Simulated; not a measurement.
**Na3BrO (Pm-3m): charge-density difference against the sublattices**

A script is to give a charge-density difference against the sublattices; the system is Na3BrO (Pm-3m).

All numbers are computed with an electronic-structure code, driven from Python. Level of theory: DFT PBEsol, plane waves, PAW.

### 1 The system

The structure is cubic, space group Pm-3m (No. 221). Conventional cell: a = 4.533 Å, b = 4.533 Å, c = 4.533 Å, α = 90.00°, β = 90.00°, γ = 90.00°. Na (site symmetry 4/mmm) has 2 O at 2.27 Å and 8 Na at 3.21 Å and 4 Br at 3.21 Å as nearest neighbours. Br (site symmetry m-3m) has 12 Na at 3.21 Å as nearest neighbours. O (site symmetry m-3m) has 6 Na at 2.27 Å as nearest neighbours.

The script holds or builds the structure itself.

### 2 Script

Input file na3bro_drho.py:

```python
'''Density difference of Na3BrO against its sublattices.'''

import warnings

import dft as az
import numpy as np

TOLERANCE = 1e-09
XC = 'pbesol'
FILLING = 'Gaussian'
SIGMA = 0.1
CUTOFF = 460
KGRID = (4, 4, 4)

VECTORS = np.array([
    [4.53313, 0.0, 0.0],
    [0.0, 4.53313, 0.0],
    [0.0, 0.0, 4.53313],
])
SITES = [
    ('Na', (0.0, 0.5, 0.5)),
    ('Na', (0.5, 0.0, 0.5)),
    ('Na', (0.5, 0.5, 0.0)),
    ('Br', (0.0, 0.0, 0.0)),
    ('O', (0.5, 0.5, 0.5)),
]


def make_crystal(cell):
    crystal = az.Crystal(lattice=az.Lattice.of(cell))
    for symbol, position in SITES:
        crystal = crystal.atom(symbol, position)
    return crystal

warnings.simplefilter('ignore', az.DeckWarning)

# same cell, cutoff and mesh for the crystal and its parts
def solve(crystal):
    return (
        crystal.calculation()
        .scf(tolerance=TOLERANCE)
        .functional(XC)
        .occupations(FILLING, width=SIGMA)
        .basis(CUTOFF, grid_basis='typed')
        .kpoints(*KGRID)
        .density()
        .run(threads=1)
    )


whole = solve(make_crystal(VECTORS))
difference = whole.density().channels[0].density_e_per_ang3.copy()
binding = whole.report['free_energy_ev']
for element in ['Na', 'Br', 'O']:
    part = az.Crystal(lattice=az.Lattice.of(VECTORS))
    for symbol, position in SITES:
        if symbol == element:
            part = part.atom(symbol, position)
    alone = solve(part)
    difference -= alone.density().channels[0].density_e_per_ang3
    binding -= alone.report['free_energy_ev']
    print(f'{element} sublattice: {alone.report["n_electrons"]:g} electrons, {alone.report["n_iterations"]} iterations')

voxel = abs(np.linalg.det(VECTORS)) / difference.size
print(f'energy of the crystal less its unpolarised sublattices: {binding / len(SITES):.4f} eV/atom')
print(f'net charge of the difference {difference.sum() * voxel:.5f} e, charge rearranged {0.5 * np.abs(difference).sum() * voxel:.3f} e')
print(f'extremes {difference.min():.4f} and {difference.max():.4f} e/A^3')
for (symbol, position) in SITES:
    index = tuple(int(round(p * n)) % n for p, n in zip(position, difference.shape))
    print(f'  change of the pseudo-density at the grid point nearest {symbol}: {difference[index]:+.4f} e/A^3')
profile = difference.mean(axis=(0, 1))
print('planar mean along the third vector:', np.round(profile[:: max(len(profile) // 12, 1)], 4))
```

### 3 What the engine is handed

The engine receives this input (first run):

```yaml
crystal:
  lattice:
    - [4.53313, 0.0, 0.0]
    - [0.0, 4.53313, 0.0]
    - [0.0, 0.0, 4.53313]
  atoms:
    - { symbol: Na, position: [0.0, 0.5, 0.5] }
    - { symbol: Na, position: [0.5, 0.0, 0.5] }
    - { symbol: Na, position: [0.5, 0.5, 0.0] }
    - { symbol: Br, position: [0.0, 0.0, 0.0] }
    - { symbol: O, position: [0.5, 0.5, 0.5] }
basis:
  ecutwfc: 460.0
  fft_grid_basis: typed
kpoints:
  mp_grid:
    grid: [4, 4, 4]
hamiltonian:
  xc: pbesol
scf:
  convergence:
    dr2_threshold: 1.0e-09
  occupations:
    method: gaussian
    width: 0.1
output:
  write_density: true
```

### 4 Launch

Run with:

```
$ python na3bro_drho.py
```

Log:

```text
Na sublattice: 27 electrons, 7 iterations
Br sublattice: 7 electrons, 6 iterations
O sublattice: 6 electrons, 7 iterations
energy of the crystal less its unpolarised sublattices: -2.8201 eV/atom
net charge of the difference -0.00000 e, charge rearranged 0.816 e
extremes -0.0881 and 0.1327 e/A^3
  change of the pseudo-density at the grid point nearest Na: +0.0001 e/A^3
  change of the pseudo-density at the grid point nearest Na: +0.0001 e/A^3
  change of the pseudo-density at the grid point nearest Na: +0.0001 e/A^3
  change of the pseudo-density at the grid point nearest Br: -0.0333 e/A^3
  change of the pseudo-density at the grid point nearest O: -0.0881 e/A^3
planar mean along the third vector: [-0.0049 -0.005  -0.006  -0.0061 -0.0047  0.0002  0.0074  0.0111  0.0112
  0.0111  0.0074  0.0002 -0.0047 -0.0061 -0.006  -0.005 ]
```

Run time: 3 s. Hardware: 1 thread of Arm Neoverse V2, shared host; peak memory 0.37 GiB.

### 5 Inputs of later runs

The engine's inputs for the other runs:

Run 2, against run 1:

```diff
@@ -10,2 +9,0 @@
-    - { symbol: Br, position: [0.0, 0.0, 0.0] }
-    - { symbol: O, position: [0.5, 0.5, 0.5] }
```

Run 3, against run 1:

```diff
@@ -7,3 +6,0 @@
-    - { symbol: Na, position: [0.0, 0.5, 0.5] }
-    - { symbol: Na, position: [0.5, 0.0, 0.5] }
-    - { symbol: Na, position: [0.5, 0.5, 0.0] }
@@ -11 +7,0 @@
-    - { symbol: O, position: [0.5, 0.5, 0.5] }
```

Run 4, against run 1:

```diff
@@ -7,4 +6,0 @@
-    - { symbol: Na, position: [0.0, 0.5, 0.5] }
-    - { symbol: Na, position: [0.5, 0.0, 0.5] }
-    - { symbol: Na, position: [0.5, 0.5, 0.0] }
-    - { symbol: Br, position: [0.0, 0.0, 0.0] }
```

### 6 What each run gave

One row for each of the 4 runs:

```tsv
run	system	energy (eV/atom)	volume (Å³/atom)	SCF cycles	CPU time (s)
1	Na3BrO (5 atoms)	-1545.8608	18.63	9	1.1
2	Na (3 atoms)	-1475.6685	31.05	7	0.55
3	Br (1 atom)	-2734.9520	93.15	6	0.39
4	O (1 atom)	-553.2464	93.15	7	0.39
```

Energies are free energies F = E - TS of the smeared occupations. Totals carry meaning only in balanced differences at one level of theory.

### 7 Outcome

```
                    quantity            value
crystal less its sublattices  -2.8201 eV/atom
               runs compared                4
```

In words: All 4 runs converged (6 to 9 cycles). Reading the output:
- A cell with an odd number of electrons is run without spin, so a magnetic state may lie lower.
- Densities and potentials on the grid are those of the valence electrons, and inside the cores they hang on the potentials used.
- The structure comes from a database of computed cells and needn't be a stable or known phase.
- Charge moved counts every rearrangement, bonding and polarisation too, and is no transfer between atoms; the bare sublattices are artificial references.
